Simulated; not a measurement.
# Ba2NCl: symmetry broken, then relaxed, part 2 of 3

The task, for Ba2NCl: break the symmetry and see whether a relaxation comes back.

DFT PBE, scalar-relativistic, plane waves, PAW. Earlier steps stand in the parts before.

## (6) Relaxation of the disturbed structure

input.yaml

```yaml
crystal:
  lattice:
    - [2.1462967726, 1.077667608, 7.8447029762]
    - [-1.99727882, 0.983441649, 7.819237782]
    - [-0.0070930979, -2.4362981974, 7.8902704651]
  atoms:
    - { symbol: Ba, position: [0.2296056621, 0.2353126571, 0.2284934367] }
    - { symbol: Ba, position: [0.7574897501, 0.7743095954, 0.7748399903] }
    - { symbol: "N", position: [0.5045048677, 0.4936794422, 0.5037855024] }
    - { symbol: Cl, position: [0.0083997202, -0.0033016947, -0.0071189293] }
basis:
  ecutwfc: 420
kpoints:
  mp_grid: { grid: [6, 6, 6] }
hamiltonian:
  xc: pbe
scf:
  occupations: { method: gaussian, width: 0.05 }
output:
  forces: true
  stress: true
  eigenvalues: true
relax:
  adjacent_minimum: "off"
  f_tol: 0.01
  max_steps: 80
  cell: { stress_tol: 0.1 }
```

Started as:

```console
dft run input.yaml --threads 1 --pin off --max-ram 2560MiB --backend cpu --events-out ev --progress --plain --runs-dir out
```

Output:

```text
Warning: RAYON_NUM_THREADS=1 ignored (pool sized by the plan → 1); use --threads N
basis.fft_grid_basis auto: the FFT boxes are laid along the combinations [[1, 0, -1], [0, 1, -1], [0, 1, 0]] of the cell's own vectors, 4.122, 3.957 and 8.130 Å long. The dense box has 30×27×60 points. Along the cell's own vectors, as sized, it would have 60×60×60, 4.44 times as many. basis.fft_grid_basis: typed keeps the cell's own vectors: state it where this run's energies or levels are differenced outside the engine with another run's, or held beside a run that keeps those vectors.
Engine: dft, aarch64-unknown-linux-gnu
Pseudopotentials: kind: paw
Pseudopotential: Ba, paw, valence charge 10, recommended cutoff 420 eV (normal), Ba.paw
Pseudopotential: N, paw, valence charge 5, recommended cutoff 420 eV (normal), N.paw
Pseudopotential: Cl, paw, valence charge 7, recommended cutoff 420 eV (normal), Cl.paw
Functional definition: PBE
  parameter kappa = 0.804
  parameter beta = 0.06672455060314922
  exchange = pbe_x(kappa = kappa, mu = beta*pi^2/3)
  correlation = pbe_c(beta = beta)
Crystal: 4 atoms, lattice volume = 112.691 Å³
Basis set: ecut = 420 eV, 2197 PW (Γ), FFT grids on a1−a3, a2−a3, a2, exchange–correlation on 60×54×120 points (8 copies of the dense FFT grid, shifted against one another)
Bands: 20, of which v1, the nominal top of the filled ones, is band 16 counted from 1 (15 counted from 0)
Symmetry: 1 space group operations
Space group: P1 (ITA 1), of the structure as read, at distance tolerance 4.8e-5 Å
k-points: 112 of 216 (time reversal used)
Non-local potential: Ba, projectors of the file, l = 0: 3, l = 1: 2, l = 2: 2, l = 3: 2
Non-local potential: N, projectors of the file, l = 0: 2, l = 1: 2, l = 2: 1
Non-local potential: Cl, projectors of the file, l = 0: 2, l = 1: 2, l = 2: 2
PAW form: soft (Blöchl's): semilocal exchange-correlation on the pseudo side does not see the compensation charge
PAW one-centre angular grid: Ba, 194 points (default); XC on 64 Gauss nodes
PAW one-centre angular grid: N, 110 points (default); XC on 64 Gauss nodes
PAW one-centre angular grid: Cl, 110 points (default); XC on 64 Gauss nodes
Initial density: superposition of atomic densities (neutral atoms: chi_scale 0, normalization atom), corrected by the library's trained network
Initial wavefunctions: pseudopotential atomic-orbital guess
Functional: x = pbe(κ = 0.804, μ = 0.2195149727645171), c = pbe(β = 0.06672455060314922)
SCF iter   1: F=—  HF=-13367.894159 eV  |F-HF|=—  |Δ(HF+E_count)|=         —  Δρ=1.43e-3  dr2=4.19e-3  ethr=1.77e-3  ⟨swp⟩=7.3  Hψ=12864  notcnv=0
preconditioner: auto → Resta (q_TF=auto, 2.212 Å⁻¹)  ε∞=3.7  [insulator: Δε(μ)=1.042 eV  Ē_g=11.322 eV  σ=0.050 eV  W_gap=1.00  n_scr=24 (ndim 8)  ℏωp=18.5 eV  f_vac=0.015  D(μ)=0.00/eV (n_scr^D=0)  ε∞_Penn≈3.7]
SCF iter   2: F=—  HF=-13367.893791 eV  |F-HF|=—  |Δ(HF+E_count)|=   3.68e-4  Δρ=7.76e-4  dr2=2.14e-3  ethr=1.31e-5  ⟨swp⟩=2.2  Hψ=4727  notcnv=0
SCF iter   3: F=—  HF=-13367.893710 eV  |F-HF|=—  |Δ(HF+E_count)|=   8.11e-5  Δρ=6.22e-4  dr2=7.73e-4  ethr=6.69e-6  ⟨swp⟩=2.0  Hψ=2569  notcnv=0
SCF iter   4: F=—  HF=-13367.893764 eV  |F-HF|=—  |Δ(HF+E_count)|=   5.44e-5  Δρ=4.37e-4  dr2=2.94e-4  ethr=2.41e-6  ⟨swp⟩=2.0  Hψ=3692  notcnv=0
SCF iter   5: F=—  HF=-13367.893740 eV  |F-HF|=—  |Δ(HF+E_count)|=   2.43e-5  Δρ=1.30e-4  dr2=3.18e-5  ethr=9.18e-7  ⟨swp⟩=2.0  Hψ=2992  notcnv=0
SCF iter   6: F=—  HF=-13367.893745 eV  |F-HF|=—  |Δ(HF+E_count)|=   5.25e-6  Δρ=1.86e-5  dr2=6.97e-7  ethr=9.95e-8  ⟨swp⟩=2.0  Hψ=3688  notcnv=0
SCF iter   7: F=-13367.893746 eV  HF=-13367.893746 eV  |F-HF|=1.14e-8  |Δ(HF+E_count)|=   5.39e-7  Δρ=5.28e-6  dr2=7.26e-8  ethr=3.13e-10  ⟨swp⟩=4.7  Hψ=11921  notcnv=0
SCF 1 converged in 7 iterations: F = -13367.893746 eV  dr2 = 7.26e-8
relax step   1: F+E_penalty+E_count = -13367.89374595 eV  Δ(F+E_penalty+E_count) = +0.000e0 eV  max|allowed force component| = 1.739e-1 eV/Å  Δτ_max = 0.0000 Å  P = -0.142 GPa  Ω = 112.691 Å³  (7 SCF iters, dr2 threshold 1.00e-7 eV, accepted)
Crystal: 4 atoms, lattice volume = 111.169 Å³
Basis set: ecut = 420 eV, 2155 PW (Γ), FFT grids on a1−a3, a2−a3, a2, exchange–correlation on 60×54×120 points (8 copies of the dense FFT grid, shifted against one another)
Initial density: handed on by an earlier stage of this run
Initial wavefunctions: those handed on with the density
iter 1 solved again at ethr=1.35e-3 eV; its pass at ethr=3.10e-3 eV (dr2=4.32e-1 eV) is discarded
SCF iter   1: F=—  HF=-13367.901349 eV  |F-HF|=—  |Δ(HF+E_count)|=         —  Δρ=1.33e-2  dr2=4.34e-1  ethr=1.35e-3  ⟨swp⟩=1.0  Hψ=18113  notcnv=0
preconditioner: auto → Resta (q_TF=auto, 2.217 Å⁻¹)  ε∞=3.7  [insulator: Δε(μ)=1.301 eV  Ē_g=11.351 eV  σ=0.050 eV  W_gap=1.00  n_scr=22 (ndim 8)  ℏωp=18.6 eV  f_vac=0.020  D(μ)=0.00/eV (n_scr^D=0)  ε∞_Penn≈3.7]
SCF iter   2: F=—  HF=-13367.836602 eV  |F-HF|=—  |Δ(HF+E_count)|=   6.47e-2  Δρ=9.33e-3  dr2=1.05e-1  ethr=1.35e-3  ⟨swp⟩=3.9  Hψ=4109  notcnv=0
SCF iter   3: F=—  HF=-13367.817209 eV  |F-HF|=—  |Δ(HF+E_count)|=   1.94e-2  Δρ=2.66e-3  dr2=2.05e-2  ethr=3.29e-4  ⟨swp⟩=3.0  Hψ=5477  notcnv=0
SCF iter   4: F=—  HF=-13367.812881 eV  |F-HF|=—  |Δ(HF+E_count)|=   4.33e-3  Δρ=7.92e-4  dr2=1.67e-3  ethr=6.41e-5  ⟨swp⟩=3.1  Hψ=4279  notcnv=0  defer=1
SCF iter   5: F=—  HF=-13367.812589 eV  |F-HF|=—  |Δ(HF+E_count)|=   2.92e-4  Δρ=1.31e-4  dr2=6.14e-5  ethr=5.22e-6  ⟨swp⟩=2.3  Hψ=3615  notcnv=0
SCF iter   6: F=—  HF=-13367.812578 eV  |F-HF|=—  |Δ(HF+E_count)|=   1.09e-5  Δρ=3.11e-5  dr2=2.21e-6  ethr=1.92e-7  ⟨swp⟩=2.0  Hψ=4032  notcnv=0
SCF iter   7: F=-13367.812579 eV  HF=-13367.812579 eV  |F-HF|=6.74e-8  |Δ(HF+E_count)|=   1.29e-6  Δρ=9.41e-6  dr2=1.73e-7  ethr=1.25e-9  ⟨swp⟩=10.3  Hψ=16556  notcnv=0
SCF 2 converged in 7 iterations: F = -13367.812579 eV  dr2 = 1.73e-7
relax step   2: F+E_penalty+E_count = -13367.81257950 eV  Δ(F+E_penalty+E_count) = +8.117e-2 eV  max|allowed force component| = 1.136e0 eV/Å  Δτ_max = 0.1237 Å  P = +1.808 GPa  Ω = 111.169 Å³  energy of the carried Pulay correction = +7.617e-4 eV  (7 SCF iters, dr2 threshold 4.00e-7 eV, rejected (line search))
Crystal: 4 atoms, lattice volume = 112.708 Å³
iter 1 solved again at ethr=1.11e-3 eV; its pass at ethr=3.10e-3 eV (dr2=3.56e-1 eV) is discarded
SCF iter   1: F=—  HF=-13367.993811 eV  |F-HF|=—  |Δ(HF+E_count)|=         —  Δρ=1.16e-2  dr2=3.59e-1  ethr=1.11e-3  ⟨swp⟩=1.0  Hψ=15891  notcnv=0
preconditioner: auto → Resta (q_TF=auto, 2.212 Å⁻¹)  ε∞=3.7  [insulator: Δε(μ)=0.779 eV  Ē_g=11.292 eV  σ=0.050 eV  W_gap=1.00  n_scr=24 (ndim 8)  ℏωp=18.5 eV  f_vac=0.010  D(μ)=0.00/eV (n_scr^D=0)  ε∞_Penn≈3.7]
SCF iter   2: F=—  HF=-13367.951111 eV  |F-HF|=—  |Δ(HF+E_count)|=   4.27e-2  Δρ=9.27e-3  dr2=1.09e-1  ethr=1.11e-3  ⟨swp⟩=3.1  Hψ=3826  notcnv=0
SCF iter   3: F=—  HF=-13367.932327 eV  |F-HF|=—  |Δ(HF+E_count)|=   1.88e-2  Δρ=2.02e-3  dr2=1.24e-2  ethr=3.42e-4  ⟨swp⟩=2.5  Hψ=4417  notcnv=0
SCF iter   4: F=—  HF=-13367.929639 eV  |F-HF|=—  |Δ(HF+E_count)|=   2.69e-3  Δρ=5.90e-4  dr2=8.59e-4  ethr=3.87e-5  ⟨swp⟩=2.5  Hψ=4368  notcnv=0
SCF iter   5: F=—  HF=-13367.929484 eV  |F-HF|=—  |Δ(HF+E_count)|=   1.55e-4  Δρ=1.21e-4  dr2=2.40e-5  ethr=2.69e-6  ⟨swp⟩=2.6  Hψ=3586  notcnv=0
SCF iter   6: F=—  HF=-13367.929484 eV  |F-HF|=—  |Δ(HF+E_count)|=   9.25e-8  Δρ=3.14e-5  dr2=1.71e-6  ethr=7.51e-8  ⟨swp⟩=2.1  Hψ=3799  notcnv=0
SCF iter   7: F=—  HF=-13367.929486 eV  |F-HF|=—  |Δ(HF+E_count)|=   1.51e-6  Δρ=7.54e-6  dr2=1.27e-7  ethr=5.34e-9  ⟨swp⟩=2.7  Hψ=3965  notcnv=0
SCF iter   8: F=—  HF=-13367.929486 eV  |F-HF|=—  |Δ(HF+E_count)|=   5.28e-8  Δρ=2.31e-6  dr2=8.93e-9  ethr=3.96e-10  ⟨swp⟩=2.0  Hψ=3808  notcnv=0
SCF iter   9: F=—  HF=-13367.929486 eV  |F-HF|=—  |Δ(HF+E_count)|=   1.19e-8  Δρ=4.67e-7  dr2=3.35e-10  ethr=2.79e-11  ⟨swp⟩=2.1  Hψ=4000  notcnv=0
SCF iter  10: F=-13367.929486 eV  HF=-13367.929486 eV  |F-HF|=1.82e-12  |Δ(HF+E_count)|=  4.86e-10  Δρ=1.40e-7  dr2=4.41e-11  ethr=1.00e-12  ⟨swp⟩=6.5  Hψ=11722  notcnv=0
SCF 3 converged in 10 iterations: F = -13367.929486 eV  dr2 = 4.41e-11
relax step   3: F+E_penalty+E_count = -13367.92948581 eV  Δ(F+E_penalty+E_count) = -3.574e-2 eV  max|allowed force component| = 1.297e-1 eV/Å  Δτ_max = 0.0294 Å  P = +0.170 GPa  Ω = 112.708 Å³  energy of the carried Pulay correction = -8.409e-6 eV  (10 SCF iters, accepted)
Crystal: 4 atoms, lattice volume = 113.374 Å³
Basis set: ecut = 420 eV, 2203 PW (Γ), FFT grids on a1−a3, a2−a3, a2, exchange–correlation on 60×54×120 points (8 copies of the dense FFT grid, shifted against one another)
iter 1 solved again at ethr=2.22e-5 eV; its pass at ethr=3.10e-3 eV (dr2=7.11e-3 eV) is discarded
SCF iter   1: F=—  HF=-13367.939214 eV  |F-HF|=—  |Δ(HF+E_count)|=         —  Δρ=2.20e-3  dr2=7.01e-3  ethr=2.22e-5  ⟨swp⟩=2.0  Hψ=17014  notcnv=0
preconditioner: auto → Resta (q_TF=auto, 2.210 Å⁻¹)  ε∞=3.6  [insulator: Δε(μ)=1.023 eV  Ē_g=11.352 eV  σ=0.050 eV  W_gap=1.00  n_scr=22 (ndim 8)  ℏωp=18.5 eV  f_vac=0.013  D(μ)=0.00/eV (n_scr^D=0)  ε∞_Penn≈3.6]
SCF iter   2: F=—  HF=-13367.938770 eV  |F-HF|=—  |Δ(HF+E_count)|=   4.44e-4  Δρ=1.45e-3  dr2=2.64e-3  ethr=2.19e-5  ⟨swp⟩=2.0  Hψ=3077  notcnv=0
SCF iter   3: F=—  HF=-13367.938474 eV  |F-HF|=—  |Δ(HF+E_count)|=   2.95e-4  Δρ=6.16e-4  dr2=4.42e-4  ethr=8.26e-6  ⟨swp⟩=2.0  Hψ=3033  notcnv=0
SCF iter   4: F=—  HF=-13367.938570 eV  |F-HF|=—  |Δ(HF+E_count)|=   9.55e-5  Δρ=1.44e-4  dr2=2.80e-5  ethr=1.38e-6  ⟨swp⟩=2.9  Hψ=4027  notcnv=0
SCF iter   5: F=—  HF=-13367.938588 eV  |F-HF|=—  |Δ(HF+E_count)|=   1.80e-5  Δρ=3.05e-5  dr2=1.53e-6  ethr=8.74e-8  ⟨swp⟩=2.7  Hψ=3725  notcnv=0
SCF iter   6: F=-13367.938589 eV  HF=-13367.938589 eV  |F-HF|=7.03e-8  |Δ(HF+E_count)|=   1.01e-6  Δρ=8.93e-6  dr2=1.01e-7  ethr=1.25e-9  ⟨swp⟩=8.5  Hψ=14222  notcnv=0
SCF 4 converged in 6 iterations: F = -13367.938589 eV  dr2 = 1.01e-7
relax step   4: F+E_penalty+E_count = -13367.93858909 eV  Δ(F+E_penalty+E_count) = -9.103e-3 eV  max|allowed force component| = 3.572e-2 eV/Å  Δτ_max = 0.0179 Å  P = -0.193 GPa  Ω = 113.374 Å³  energy of the carried Pulay correction = -3.381e-4 eV  (6 SCF iters, dr2 threshold 4.00e-7 eV, accepted)
Crystal: 4 atoms, lattice volume = 112.903 Å³
Basis set: ecut = 420 eV, 2201 PW (Γ), FFT grids on a1−a3, a2−a3, a2, exchange–correlation on 60×54×120 points (8 copies of the dense FFT grid, shifted against one another)
iter 1 solved again at ethr=1.46e-5 eV; its pass at ethr=3.10e-3 eV (dr2=4.67e-3 eV) is discarded
SCF iter   1: F=—  HF=-13367.943733 eV  |F-HF|=—  |Δ(HF+E_count)|=         —  Δρ=1.91e-3  dr2=4.64e-3  ethr=1.46e-5  ⟨swp⟩=2.1  Hψ=16790  notcnv=0
preconditioner: auto → Resta (q_TF=auto, 2.211 Å⁻¹)  ε∞=3.7  [insulator: Δε(μ)=1.102 eV  Ē_g=11.357 eV  σ=0.050 eV  W_gap=1.00  n_scr=22 (ndim 8)  ℏωp=18.5 eV  f_vac=0.013  D(μ)=0.00/eV (n_scr^D=0)  ε∞_Penn≈3.7]
SCF iter   2: F=—  HF=-13367.942938 eV  |F-HF|=—  |Δ(HF+E_count)|=   7.95e-4  Δρ=1.08e-3  dr2=1.55e-3  ethr=1.45e-5  ⟨swp⟩=2.0  Hψ=2541  notcnv=0
SCF iter   3: F=—  HF=-13367.943027 eV  |F-HF|=—  |Δ(HF+E_count)|=   8.95e-5  Δρ=1.14e-3  dr2=2.05e-3  ethr=4.83e-6  ⟨swp⟩=2.0  Hψ=3696  notcnv=0
SCF iter   4: F=—  HF=-13367.942710 eV  |F-HF|=—  |Δ(HF+E_count)|=   3.17e-4  Δρ=1.79e-4  dr2=2.69e-5  ethr=4.83e-6  ⟨swp⟩=2.0  Hψ=3024  notcnv=0
SCF iter   5: F=—  HF=-13367.942713 eV  |F-HF|=—  |Δ(HF+E_count)|=   3.64e-6  Δρ=7.94e-5  dr2=1.07e-5  ethr=8.40e-8  ⟨swp⟩=2.0  Hψ=3989  notcnv=0
SCF iter   6: F=—  HF=-13367.942710 eV  |F-HF|=—  |Δ(HF+E_count)|=   3.01e-6  Δρ=2.54e-5  dr2=1.07e-6  ethr=3.35e-8  ⟨swp⟩=2.8  Hψ=4003  notcnv=0
SCF iter   7: F=-13367.942710 eV  HF=-13367.942710 eV  |F-HF|=6.48e-9  |Δ(HF+E_count)|=   1.43e-7  Δρ=3.46e-6  dr2=1.59e-8  ethr=1.25e-9  ⟨swp⟩=7.5  Hψ=13573  notcnv=0
SCF 5 converged in 7 iterations: F = -13367.942710 eV  dr2 = 1.59e-8
relax step   5: F+E_penalty+E_count = -13367.94271028 eV  Δ(F+E_penalty+E_count) = -4.121e-3 eV  max|allowed force component| = 5.971e-3 eV/Å  Δτ_max = 0.0380 Å  P = -0.048 GPa  Ω = 112.903 Å³  energy of the carried Pulay correction = -1.050e-4 eV  (7 SCF iters, dr2 threshold 4.00e-7 eV, accepted)
Basis set: ecut = 420 eV, 2201 PW (Γ), FFT grids on a1−a3, a2−a3, a2, exchange–correlation on 60×60×108 points (8 copies of the dense FFT grid, shifted against one another)
Initial wavefunctions: pseudopotential atomic-orbital guess (no wavefunctions were taken with the density)
iter 1 solved again at ethr=1.45e-6 eV; its pass at ethr=3.10e-3 eV (dr2=4.65e-4 eV) is discarded
SCF iter   1: F=—  HF=-13367.943956 eV  |F-HF|=—  |Δ(HF+E_count)|=         —  Δρ=1.23e-4  dr2=1.90e-6  ethr=1.45e-6  ⟨swp⟩=2.7  Hψ=18050  notcnv=0
eigensolver tolerance schedule: the retry pair's looser diagonalisation over-reported the residual by 244.20 of it (diagonalisation noise at 0.13 of the residual, at the tolerance the schedule requests for it); recorded, not acted on — ethr = c·dr2/N_el stays at c = 1.0e-1
preconditioner: auto → Resta (q_TF=auto, 2.211 Å⁻¹)  ε∞=3.7  [insulator: Δε(μ)=1.097 eV  Ē_g=11.358 eV  σ=0.050 eV  W_gap=1.00  n_scr=22 (ndim 8)  ℏωp=18.5 eV  f_vac=0.013  D(μ)=0.00/eV (n_scr^D=0)  ε∞_Penn≈3.7]
SCF iter   2: F=—  HF=-13367.943978 eV  |F-HF|=—  |Δ(HF+E_count)|=   2.14e-5  Δρ=6.48e-5  dr2=7.85e-7  ethr=5.93e-9  ⟨swp⟩=2.2  Hψ=4059  notcnv=0
SCF iter   3: F=—  HF=-13367.943982 eV  |F-HF|=—  |Δ(HF+E_count)|=   4.43e-6  Δρ=3.09e-5  dr2=3.13e-7  ethr=2.45e-9  ⟨swp⟩=2.0  Hψ=3582  notcnv=0
SCF iter   4: F=—  HF=-13367.943983 eV  |F-HF|=—  |Δ(HF+E_count)|=   1.07e-6  Δρ=1.91e-6  dr2=2.66e-9  ethr=9.78e-10  ⟨swp⟩=2.0  Hψ=3696  notcnv=0
SCF iter   5: F=—  HF=-13367.943983 eV  |F-HF|=—  |Δ(HF+E_count)|=   2.45e-9  Δρ=7.79e-7  dr2=4.63e-10  ethr=8.30e-12  ⟨swp⟩=2.6  Hψ=3936  notcnv=0
SCF iter   6: F=-13367.943983 eV  HF=-13367.943983 eV  |F-HF|=1.82e-12  |Δ(HF+E_count)|=  6.24e-10  Δρ=1.26e-7  dr2=2.96e-11  ethr=1.00e-12  ⟨swp⟩=4.4  Hψ=8806  notcnv=0
SCF 6 converged in 6 iterations: F = -13367.943983 eV  dr2 = 2.96e-11
relax step   6: F+E_penalty+E_count = -13367.94398337 eV  Δ(F+E_penalty+E_count) = -1.273e-3 eV  max|allowed force component| = 6.115e-3 eV/Å  Δτ_max = 0.0000 Å  P = -0.034 GPa  Ω = 112.903 Å³  stress off target by 9.62e-2 GPa  SCF on the basis re-selected at this cell (its energy is not comparable with the rows above)  (6 SCF iters)
basis re-selected at this cell: Δ(F+E_penalty+E_count) = -1.273e-3 eV, ΔP = +0.014 GPa vs the last step (what re-selecting the basis moved, of the pressure what is left beyond the Pulay correction that the steps carried, after the strain that the cell walked since its last selection, with what the two solves' SCF thresholds leave and, on support functions, any second-order correction that the steps lacked; it is no measure of the basis error at this ecutwfc). The dense FFT grid was sized anew with the basis: this SCF ran on 30×30×54 points, the steps before it on 30×27×60, so part of this shift can come from that change (see relax.cell in the input reference). This SCF's stress stands 9.62e-2 GPa from its target on what of the cell is left free (relax.cell.stress_tol is 1.00e-1 GPa) and its largest allowed force component is 6.12e-3 eV/Å (relax.f_tol is 1.00e-2 eV/Å): within both
SCF converged after 6 iterations
Free energy (F): -13367.943983 eV
Harris-Foulkes:  -13367.943983 eV  (|F-HF|=1.82e-12)
Internal energy: -13367.943983 eV  (E = F + TS)
E sigma→0 (E₀):  -13367.943983 eV
Fermi energy:    8.351359 eV
--- Per-component energies (eV) ---
  E_band       = -86.754968
  E_kinetic    = 627.509374
  E_local      = -1024.275359  (includes V_loc(G=0)·N_el)
  E_nonlocal   = 188.431397
  E_hartree    = 340.200576
  E_xc         = -505.388850
  E_vxc        = -472.290252  (∫ρ·V_xc dr)
  E_paw        = -11237.475752  (= ΣΔE_a)
  E_vpaw       = -86.531456  (= ΣTr[D̂ρ^β])
  E_aug_tail   = 0.000175  (compensation charges beyond the density's cutoff)
  E_ewald      = -1756.945544
  E_smearing   = -0.000000  (= −TS)
  E_closure    = 0.000000  (closes the sum)
  Σ components = -13367.943983   (vs F -13367.943983, Δ=0.00e0)
--- Forces (eV/Å), atoms counted from 1 ---
  atom   1  Ba    -0.00013525    -0.00118161     0.00473469
  atom   2  Ba     0.00318041     0.00221516    -0.00611507
  atom   3  N     -0.00182275     0.00036027     0.00045445
  atom   4  Cl    -0.00122236    -0.00139369     0.00092605
  max |Σ_I F_I| component: 1.33e-7 eV/Å
--- Stress (GPa, compression-positive) ---
       -0.069323      -0.053082      -0.025152
       -0.053082       0.009572       0.044566
       -0.025152       0.044566      -0.042662
  P = ⅓ Tr σ = -0.0341 GPa (-0.341 kbar)
--- Band table (eV; the first three rows and the last of 112) ---
  k-point 0: bands = ["-19.2549", "-19.1011", "-8.3166", "-5.3458", "-4.1485", "-4.1408", "-4.1369", "-4.0270", "-4.0234", "-2.1348", "3.2698", "3.9907", "4.0080", "6.6542", "7.1914", "7.2073", "9.5627", "10.5928", "11.1137", "11.1586"]
  k-point 1: bands = ["-19.2245", "-19.0894", "-8.2724", "-5.4046", "-4.4621", "-4.2278", "-4.1425", "-4.0770", "-4.0467", "-2.0893", "3.3074", "3.7518", "3.9454", "6.8724", "7.1201", "7.2756", "10.1418", "10.4530", "11.1080", "11.6198"]
  k-point 2: bands = ["-19.1573", "-19.0710", "-8.1914", "-5.5486", "-4.8588", "-4.3644", "-4.2899", "-4.1406", "-4.1063", "-2.0994", "3.2587", "3.3757", "3.8496", "6.9343", "7.4032", "7.5984", "9.5960", "10.9629", "11.3306", "11.7711"]
  k-point 111: bands = ["-19.2501", "-19.1062", "-8.2935", "-5.4977", "-4.1499", "-4.1416", "-4.0256", "-4.0228", "-3.9380", "-2.2020", "3.2787", "4.0031", "4.0203", "6.4085", "7.1191", "7.1364", "10.4614", "10.6913", "11.2936", "11.4052"]
--- Relaxed structure (5 steps of the walk, 4 accepted, 1 SCFs on fresh bases) ---
  F+E_penalty+E_count = -13367.94398337 eV   max|allowed force component| = 6.115e-3 eV/Å   (the final SCF, on the basis selected at the relaxed cell)
  cell:  # Å, volume = 112.9029 Å³
    - [2.0682904481266573, 1.1769644502165675, 7.663256545988115]
    - [-2.063704999252971, 1.1702049360772668, 7.663206609501983]
    - [-0.0037169701724981477, -2.3910152229935973, 7.669857915064006]
  atoms:
    - { symbol: Ba, position: [0.2321355105412796, 0.23156677057271494, 0.22893780590806564] }
    - { symbol: Ba, position: [0.766579749030587, 0.7693198378117163, 0.7715048845032814] }
    - { symbol: N, position: [0.5007362668433513, 0.499324925291637, 0.49994062766758024] }
    - { symbol: Cl, position: [0.000548473684782088, -0.00021153367606804995, -0.0003833179789273613] }
```

Wall time 3.3 min (1 thread of Arm Neoverse V1, shared host); peak memory 0.51 GiB.

The steps of the relaxation:

```
step  energy from step 1 (eV/cell)  largest force component (eV/Å)  pressure (GPa)  volume (Å³)
   1                        0.0000                          0.1739           -0.14       112.69
   2                        0.0812                          1.1359            1.81       111.17
   3                       -0.0357                          0.1297            0.17       112.71
   4                       -0.0448                          0.0357           -0.19       113.37
   5                       -0.0490                          0.0060           -0.05       112.90
   6                       -0.0502                          0.0061           -0.03       112.90
```

Step 1 is the start. Step 6 repeats the geometry before it on a plane-wave basis chosen anew for that cell, so its energy need not be comparable with the rows above. Step 2 was tried and not accepted.

|  | before | after | change |
| --- | --- | --- | --- |
| a (Å) | 8.204 | 8.024 | -2.2 % |
| b (Å) | 8.130 | 8.022 | -1.3 % |
| c (Å) | 8.258 | 8.034 | -2.7 % |
| α (°) | 27.93 | 29.69 | +6.3 % |
| β (°) | 29.00 | 29.78 | +2.7 % |
| γ (°) | 29.39 | 29.84 | +1.5 % |
| volume (Å³/atom) | 28.17 | 28.23 | +0.2 % |
| shortest distance (Å) | 2.714 | 2.795 | +3.0 % |
| space group (0.01 Å) | P1 | P1 | same |

(Part 2 of 3 ends here.)
